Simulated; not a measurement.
# GeN₂ (triplet): one geometry, many settings at a displaced geometry (v1), part 2 of 2

Gaussian basis; the settings change from run to run. Earlier steps stand in the parts before.

**8. BCCD/cc-pVDZ**

in.yaml reads:

```yaml
crystal:
  periodic: [false, false, false]
  atoms:
    - {symbol: N, position_ang: [-0.015433, -0.009008, 1.737140]}
    - {symbol: Ge, position_ang: [-0.016266, -0.025151, 0.010487]}
    - {symbol: N, position_ang: [0.031698, 0.034159, -1.747627]}
basis:
  gaussian: {orbitals: cc-pVDZ}
magnetization: {spin_polarized: false, initial_magnetization: 2}
hamiltonian: {xc: {name: PBE}}
correlation: {method: bccd, electrons: outside_noble_gas}
```

The run is started by

```
$ dft run in.yaml --threads 1 --pin off --events-out ev --progress --plain --max-ram 2393MiB
```

Log:

```text
Functional definition: PBE
  name "PBE"
  cite "Perdew, Burke & Ernzerhof, Phys. Rev. Lett. 77, 3865 (1996) doi:10.1103/PhysRevLett.77.3865"
  parent pbe
  parameter kappa = 0.804
  parameter beta = 0.06672455060314922
  exchange = pbe_x(kappa = kappa, mu = beta*pi^2/3)
  correlation = pbe_c(beta = beta)
601 factors; integrals over basis functions are off by at most 4.6e-4 eV
mean field evaluation 1: about -59470.4422 eV, gradient 6.0e1 eV
mean field evaluation 2: about -59470.4427 eV, gradient 6.0e1 eV
mean field evaluation 4: about -59427.2672 eV, gradient 1.2e2 eV
mean field evaluation 8: about -59479.6960 eV, gradient 3.0e0 eV
mean field evaluation 16: about -59479.7306 eV, gradient 6.0e-3 eV
mean field evaluation 32: about -59478.3068 eV, gradient 6.1e0 eV
mean field evaluation 64: about -59478.4912 eV, gradient 1.4e0 eV
mean field evaluation 96: about -59479.7304 eV, gradient 1.2e-1 eV
mean field evaluation 128: about -59466.8939 eV, gradient 2.8e1 eV
mean field -59479.73060671 eV, -2185.8397829871 hartree, gradient 5.2e-6 eV, S^2 2.000000; 12 other end points of the search recorded, 0 dependent functions left out
unrestricted determinant -59431.48868299 eV, -2184.0669249899 hartree, S^2 3.1560
16 core orbitals not correlated: weight in the atoms' cores, before any rotation towards them, 0.991 or more for the frozen orbitals, at most 0.006 for the correlated occupied ones
reference -59426.72157641 eV, -2183.8917370543 hartree; 8, 6 occupied and 31, 33 virtual orbitals, 601 factors
second order -15.91729381 eV of doubles, -1.61163242 eV of singles
cycle   1  -12.84644644 eV  change    4.8e-1 eV  update   1.4e-1
cycle   2  -13.67150623 eV  change   -8.3e-1 eV  update   6.5e-2
cycle   3  -13.71603296 eV  change   -4.5e-2 eV  update   3.5e-2
cycle   4  -13.92257694 eV  change   -2.1e-1 eV  update   2.8e-2
cycle   5  -14.02268421 eV  change   -1.0e-1 eV  update   1.7e-2
cycle   6  -13.97509259 eV  change    4.8e-2 eV  update   9.6e-3
cycle   7  -13.99611667 eV  change   -2.1e-2 eV  update   4.0e-3
cycle   8  -13.99132947 eV  change    4.8e-3 eV  update   2.1e-3
cycle   9  -13.98723658 eV  change    4.1e-3 eV  update   1.3e-3
cycle  10  -13.99098661 eV  change   -3.8e-3 eV  update   7.3e-4
cycle  11  -13.98893393 eV  change    2.1e-3 eV  update   4.2e-4
cycle  12  -13.98957089 eV  change   -6.4e-4 eV  update   2.6e-4
cycle  13  -13.98930322 eV  change    2.7e-4 eV  update   1.8e-4
cycle  14  -13.98946499 eV  change   -1.6e-4 eV  update   1.2e-4
cycle  15  -13.98934539 eV  change    1.2e-4 eV  update   8.5e-5
cycle  16  -13.98935385 eV  change   -8.5e-6 eV  update   5.8e-5
cycle  17  -13.98946045 eV  change   -1.1e-4 eV  update   3.4e-5
cycle  18  -13.98945592 eV  change    4.5e-6 eV  update   1.3e-5
cycle  19  -13.98946039 eV  change   -4.5e-6 eV  update   6.9e-6
cycle  20  -13.98945373 eV  change    6.7e-6 eV  update   3.7e-6
WARN: the results are in doubt because among natural orbitals full CI differs from the method by -0.357 eV
Total energy: -59440.71103014 eV, -2184.4058399965 hartree
In doubt: among natural orbitals full CI differs from the method by -0.357 eV
```

Wall time 14 s (1 thread of Arm Neoverse V1, shared host).

From the report: correlation -13.9895 eV; largest double amplitude 0.11. The program marks this result as in doubt; its last lines say why.

**9. CASSCF(10,8)/STO-3G**

Changes to in.yaml since step 8:

```diff
@@ -7,5 +7,5 @@
 basis:
-  gaussian: {orbitals: cc-pVDZ}
+  gaussian: {orbitals: STO-3G}
 magnetization: {spin_polarized: false, initial_magnetization: 2}
-hamiltonian: {xc: {name: PBE}}
-correlation: {method: bccd, electrons: outside_noble_gas}
+correlation: {active_space: {window: {electrons: 10, orbitals: 8}, states: [{multiplicity: 3, weights: [1, 1]}, {multiplicity: 5, weights: [1]}]}}
+output: {forces: true}
```

The command is unchanged.

Log:

```text
Functional definition: HF
  name "HF"
  cite "Fock, Z. Phys. 61, 126 (1930) doi:10.1007/BF01340294"
  parent pbe
  exchange = exact_x
  correlation = 0
396 factors; integrals over basis functions are off by at most 3.6e-8 eV
mean field evaluation 1: about -58745.1729 eV, gradient 2.6e1 eV
mean field evaluation 2: about -58745.2127 eV, gradient 2.6e1 eV
mean field evaluation 4: about -58747.3331 eV, gradient 1.6e1 eV
mean field evaluation 8: about -58748.2357 eV, gradient 4.1e0 eV
mean field evaluation 16: about -58749.8443 eV, gradient 5.4e-6 eV
mean field evaluation 32: about -58748.3020 eV, gradient 3.3e-2 eV
mean field evaluation 64: about -58749.6057 eV, gradient 1.1e0 eV
mean field -58749.84432060 eV, -2159.0169567073 hartree, gradient 2.1e-6 eV, S^2 2.000000; 6 other end points of the search recorded, 0 dependent functions left out
reference -58749.84432060 eV, -2159.0169567073 hartree; 24, 22 occupied and 4, 6 virtual orbitals, 396 factors
state -58754.34454837 eV, -2159.1823370275 hartree
state -58752.15602285 eV, -2159.1019101982 hartree
state -58750.89646849 eV, -2159.0556224289 hartree
the calculation of the forces begins
Total energy: -58752.46567990 eV, -2159.1132898849 hartree
Atom 0 at    -0.015433    -0.009008     1.737140 Å, force     0.234360     0.361310    -0.275794 eV/Å
Atom 1 at    -0.016266    -0.025151     0.010487 Å, force    -0.452199    -0.703282    -0.180872 eV/Å
Atom 2 at     0.031698     0.034159    -1.747627 Å, force     0.217839     0.341972     0.456665 eV/Å
Dipole moment:     0.025598     0.039496    -0.026411 e Å
```

Run time: 12 s. Hardware: 1 thread of Arm Neoverse V1, shared host.

From the report: 3,136 determinants; active occupations (of the averaged states) 2.00, 1.99, 1.58, 1.56, 1.03, 1.03, 0.42, 0.40.

**10. CCSD(T) on UHF/cc-pVDZ**

in.yaml reads:

```yaml
crystal:
  periodic: [false, false, false]
  atoms:
    - {symbol: N, position_ang: [-0.015433, -0.009008, 1.737140]}
    - {symbol: Ge, position_ang: [-0.016266, -0.025151, 0.010487]}
    - {symbol: N, position_ang: [0.031698, 0.034159, -1.747627]}
basis:
  gaussian: {orbitals: cc-pVDZ}
magnetization: {spin_polarized: true, initial_magnetization: 2}
correlation: {method: ccsd_t, electrons: valence}
```

The command is unchanged.

Log:

```text
Functional definition: HF
  name "HF"
  cite "Fock, Z. Phys. 61, 126 (1930) doi:10.1007/BF01340294"
  parent pbe
  exchange = exact_x
  correlation = 0
601 factors; integrals over basis functions are off by at most 4.6e-4 eV
mean field evaluation 1: about -59426.3149 eV, gradient 1.9e1 eV
mean field evaluation 2: about -59426.3227 eV, gradient 1.9e1 eV
mean field evaluation 4: about -59430.1601 eV, gradient 6.1e0 eV
mean field evaluation 8: about -59431.4789 eV, gradient 4.2e-1 eV
mean field evaluation 16: about -59431.4887 eV, gradient 2.2e-6 eV
mean field evaluation 32: about -59430.0660 eV, gradient 2.6e-6 eV
mean field evaluation 64: about -59429.5480 eV, gradient 2.1e-4 eV
mean field evaluation 96: about -59429.6248 eV, gradient 7.4e-1 eV
mean field evaluation 128: about -59431.4881 eV, gradient 1.2e-1 eV
mean field evaluation 160: about -59429.5344 eV, gradient 2.3e-1 eV
mean field evaluation 192: about -59429.4810 eV, gradient 1.2e0 eV
mean field evaluation 224: about -59429.5467 eV, gradient 6.9e-2 eV
mean field evaluation 256: about -59425.0892 eV, gradient 5.1e0 eV
mean field evaluation 288: about -59429.3887 eV, gradient 9.8e-4 eV
mean field evaluation 320: about -59428.6192 eV, gradient 2.7e-1 eV
mean field evaluation 352: about -59428.6155 eV, gradient 2.1e-2 eV
mean field evaluation 384: about -59429.5434 eV, gradient 4.7e-1 eV
mean field evaluation 416: about -59428.6158 eV, gradient 1.6e-2 eV
mean field evaluation 448: about -59429.2760 eV, gradient 1.6e0 eV
mean field evaluation 480: about -59429.3891 eV, gradient 5.8e-3 eV
mean field evaluation 512: about -59426.6478 eV, gradient 9.3e0 eV
mean field evaluation 544: about -59427.3116 eV, gradient 1.9e-1 eV
mean field evaluation 576: about -59426.0271 eV, gradient 1.5e1 eV
mean field evaluation 608: about -59425.2646 eV, gradient 3.5e-3 eV
mean field evaluation 640: about -59425.7596 eV, gradient 5.2e-1 eV
mean field evaluation 672: about -59425.2776 eV, gradient 1.0e1 eV
mean field evaluation 704: about -59425.3902 eV, gradient 5.9e-1 eV
mean field evaluation 736: about -59425.4110 eV, gradient 6.8e-1 eV
mean field evaluation 768: about -59431.4887 eV, gradient 6.1e-4 eV
mean field evaluation 800: about -59428.6180 eV, gradient 3.1e-1 eV
mean field evaluation 832: about -59429.3890 eV, gradient 1.4e-2 eV
mean field evaluation 864: about -59429.3887 eV, gradient 1.6e-3 eV
mean field evaluation 896: about -59431.4867 eV, gradient 9.4e-2 eV
mean field evaluation 928: about -59429.5480 eV, gradient 1.4e-3 eV
mean field evaluation 960: about -59429.3887 eV, gradient 5.7e-3 eV
mean field evaluation 992: about -59427.4256 eV, gradient 1.0e-1 eV
mean field evaluation 1024: about -59429.3891 eV, gradient 9.2e-4 eV
mean field -59431.48868299 eV, -2184.0669249899 hartree, gradient 2.2e-6 eV, S^2 3.155952; 19 other end points of the search recorded, 0 dependent functions left out
determinant -59431.48868299 eV, -2184.0669249899 hartree, with singles and doubles -59441.73745852 eV, -2184.4435605440 hartree
determinant -59430.06597045 eV, -2184.0146412685 hartree, with singles and doubles -59440.43818628 eV, -2184.3958131697 hartree
determinant -59429.86765531 eV, -2184.0073533215 hartree, with singles and doubles -59440.08657904 eV, -2184.3828918419 hartree
determinant -59429.54796418 eV, -2183.9956048894 hartree, with singles and doubles -59440.24062031 eV, -2184.3885527541 hartree
determinant -59429.54767659 eV, -2183.9955943205 hartree, with singles and doubles -59440.24089137 eV, -2184.3885627156 hartree
determinant -59429.38906507 eV, -2183.9897654545 hartree, with singles and doubles -59439.77913736 eV, -2184.3715935686 hartree
determinant -59429.38867514 eV, -2183.9897511248 hartree, with singles and doubles -59439.78145161 eV, -2184.3716786156 hartree
determinant -59428.61580374 eV, -2183.9613486250 hartree, with singles and doubles -59437.79098747 eV, -2184.2985304077 hartree
determinant -59428.61545386 eV, -2183.9613357671 hartree, with singles and doubles -59437.70892877 eV, -2184.2955148060 hartree
determinant -59428.08018325 eV, -2183.9416649350 hartree, with singles and doubles -59437.63402615 eV, -2184.2927621858 hartree
11 core orbitals not correlated: weight in the atoms' cores, before any rotation towards them, 1.000 or more for the frozen orbitals, at most 0.000 for the correlated occupied ones
reference -59431.48868299 eV, -2184.0669249899 hartree; 13, 11 occupied and 31, 33 virtual orbitals, 601 factors
second order -8.42064242 eV of doubles, -0.00000000 eV of singles
cycle   1  -10.25810812 eV  change   -9.3e-3 eV  update   6.9e-3
cycle   2  -10.26523583 eV  change   -7.1e-3 eV  update   5.0e-3
cycle   3  -10.27626218 eV  change   -1.1e-2 eV  update   3.5e-3
cycle   4  -10.28167896 eV  change   -5.4e-3 eV  update   1.6e-3
cycle   5  -10.28910721 eV  change   -7.4e-3 eV  update   7.9e-4
cycle   6  -10.29184585 eV  change   -2.7e-3 eV  update   4.0e-4
cycle   7  -10.29219567 eV  change   -3.5e-4 eV  update   2.0e-4
cycle   8  -10.29221166 eV  change   -1.6e-5 eV  update   1.3e-4
cycle   9  -10.29217663 eV  change    3.5e-5 eV  update   8.6e-5
cycle  10  -10.29215910 eV  change    1.8e-5 eV  update   5.1e-5
cycle  11  -10.29214474 eV  change    1.4e-5 eV  update   2.5e-5
cycle  12  -10.29210282 eV  change    4.2e-5 eV  update   1.2e-5
cycle  13  -10.29208031 eV  change    2.3e-5 eV  update   5.5e-6
perturbative correction -0.62173315 eV, -0.0228482720 hartree
Total energy: -59442.40249646 eV, -2184.4680002372 hartree
```

Run time: 31 s. Hardware: 1 thread of Arm Neoverse V1, shared host.

From the report: ⟨S²⟩ of the determinant 3.156 (pure triplet: 2.00); correlation -10.9138 eV; T1 0.065; largest double amplitude 0.11. The determinant is far from a pure spin state, so its energy mixes those of several spin states (harmless only where they are near-degenerate, as at dissociation).

**11. All runs side by side**

 † marks a result that the program doubts.

```
                                       level         correlated  functions  energy (eV)   time
                         CCSDT on UHF/STO-3G  outside noble gas         28  -58757.0519  3.5 s
                          BCCD on ROHF/6-31G            valence         47  -59432.2112  2.4 s
                                  HF/cc-pVDZ                            55  -59431.4887  3.6 s
            BCCD/cc-pVDZ (on PBE orbitals) †  outside noble gas         55  -59440.7117  3.8 s
                     CCSD(T) on ROHF/cc-pVDZ            valence         55  -59442.4598  3.9 s
                       CCSD on ROHF/STO-3G †                all         28  -58756.9984  1.3 s
            BCCD/cc-pVDZ (on PBE orbitals) †  outside noble gas         55  -59440.7110   14 s
CASSCF(10,8)/STO-3G (mean of several states)                            28  -58752.4657   12 s
                      CCSD(T) on UHF/cc-pVDZ            valence         55  -59442.4025   31 s
```

**12. What came out**

What follows sums up all 2 parts.

| quantity | value |
| --- | --- |
| runs | 9 |
| quickest | CCSD on ROHF/STO-3G †, 1.3 s |
| slowest | CCSD(T) on UHF/cc-pVDZ, 31 s |

Total energies in different bases, with other cores or another treatment of relativity can't be set against each other. CCSD(T) on UHF/cc-pVDZ took 25 times as long as CCSD on ROHF/STO-3G †; the jobs differ in more than the method.
